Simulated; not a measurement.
# Y2Cl3: a trial structure relaxed, part 3 of 3

Aim: relax Y2Cl3 from this start, structure listed in a database for this formula (C2/m, No. 12), and see where it ends.

DFT PBE, scalar-relativistic, plane waves, PAW. The steps go on from the part before.

### 4 Variant: n_extra_bands 2

input.yaml

```yaml
crystal:
  lattice:
    - [7.9977428226, -1.9256454107, -0.0834438321]
    - [7.9977428226, 1.9256454107, -0.0834438321]
    - [-5.1841800459, 0.0, 9.0447981936]
  atoms:
    - { symbol: "Y", position: [0.8619889045, 0.8619889045, 0.7097805574] }
    - { symbol: "Y", position: [0.1380110955, 0.1380110955, 0.2902194426] }
    - { symbol: "Y", position: [0.5838429663, 0.5838429663, 0.952637195] }
    - { symbol: "Y", position: [0.4161570337, 0.4161570337, 0.047362805] }
    - { symbol: Cl, position: [0.0413432473, 0.0413432473, 0.740138127] }
    - { symbol: Cl, position: [0.9586567527, 0.9586567527, 0.259861873] }
    - { symbol: Cl, position: [0.2222906035, 0.2222906035, 0.1180238932] }
    - { symbol: Cl, position: [0.7777093965, 0.7777093965, 0.8819761068] }
    - { symbol: Cl, position: [0.6627101037, 0.6627101037, 0.505850367] }
    - { symbol: Cl, position: [0.3372898963, 0.3372898963, 0.494149633] }
basis:
  ecutwfc: 420
kpoints:
  mp_grid: { grid: [8, 8, 4] }
hamiltonian:
  xc: pbe
scf:
  occupations: { method: gaussian, width: 0.02 }
  n_extra_bands: 2
output:
  forces: true
  eigenvalues: true
  stress: true
```

Started as:

```sh
> dft run input.yaml --threads 4 --pin off --max-ram 10240MiB --backend cpu --events-out ev --progress --plain --runs-dir out
```

What it wrote (excerpt; [...] marks lines left out):

```text
Warning: RAYON_NUM_THREADS=4 ignored (pool sized by the plan → 4); use --threads N
[...]
scf.n_extra_bands = 2 over 43 filled bands (N_el = 86.0): the run solves 45 bands
[...]
Pseudopotentials: kind: paw
Pseudopotential: Y, paw, valence charge 11, recommended cutoff 420 eV (normal), Y.paw
Pseudopotential: Cl, paw, valence charge 7, recommended cutoff 420 eV (normal), Cl.paw
Functional definition: PBE
[...]
Crystal: 10 atoms, lattice volume = 276.929 Å³
[...]
  atom   5  Cl    -0.00536633    -0.00000000    -0.00050081
  atom   6  Cl     0.00536633     0.00000000     0.00050081
  atom   7  Cl    -0.00108298     0.00000000    -0.00064329
  atom   8  Cl     0.00108298    -0.00000000     0.00064329
[...]
--- Stress (GPa, compression-positive) ---
       -0.008367       0.000000      -0.009664
        0.000000      -0.008954       0.000000
       -0.009664       0.000000      -0.001893
  P = ⅓ Tr σ = -0.0064 GPa (-0.064 kbar)
--- Band table (eV; the first three rows and the last of 78) ---
[...]
```

It took 16 s on 4 threads of Arm Neoverse V2, shared host; peak memory 1.1 GiB.

| run | ending | energy change | pressure (GPa) | gap (eV) | force (eV/Å) | cycles | time |
| --- | --- | --- | --- | --- | --- | --- | --- |
| step 3 | converged | 0 | 0.0 | 0.79 | 0.01 | - | 2.3 min |
| variant | converged | 0.0 meV/atom | 0.0 | 0.79 | 0.01 | 8 | 16 s |

The changed band count doesn't alter the result here (within 0.5 meV/atom).

### 5 Results

This closing draws on all 3 parts. Changes of volume or cell count from the first structure of part 1.

Formation energies count from the elements, computed with the same settings in runs not shown here.

```
                          quantity                                                                         value
               cell (conventional)  a = 15.996 Å, b = 3.851 Å, c = 10.425 Å, α = 90.00°, β = 120.42°, γ = 90.00°
                       space group                                                                 C2/m (No. 12)
                            volume                                                                 27.69 Å³/atom
                   gap on the mesh                                                                       0.79 eV
formation energy from the elements                                                                -1.906 eV/atom
```

**Reading.** The space group stayed C2/m, and from the first guess the volume went from 26.32 to 27.69 Å³/atom. With -1.91 eV/atom it lies under the elements, which doesn't yet make it stable against other compounds of them.

These are semilocal Kohn-Sham gaps, which aren't the measured quantity. Such gaps usually fall short of the measured ones.
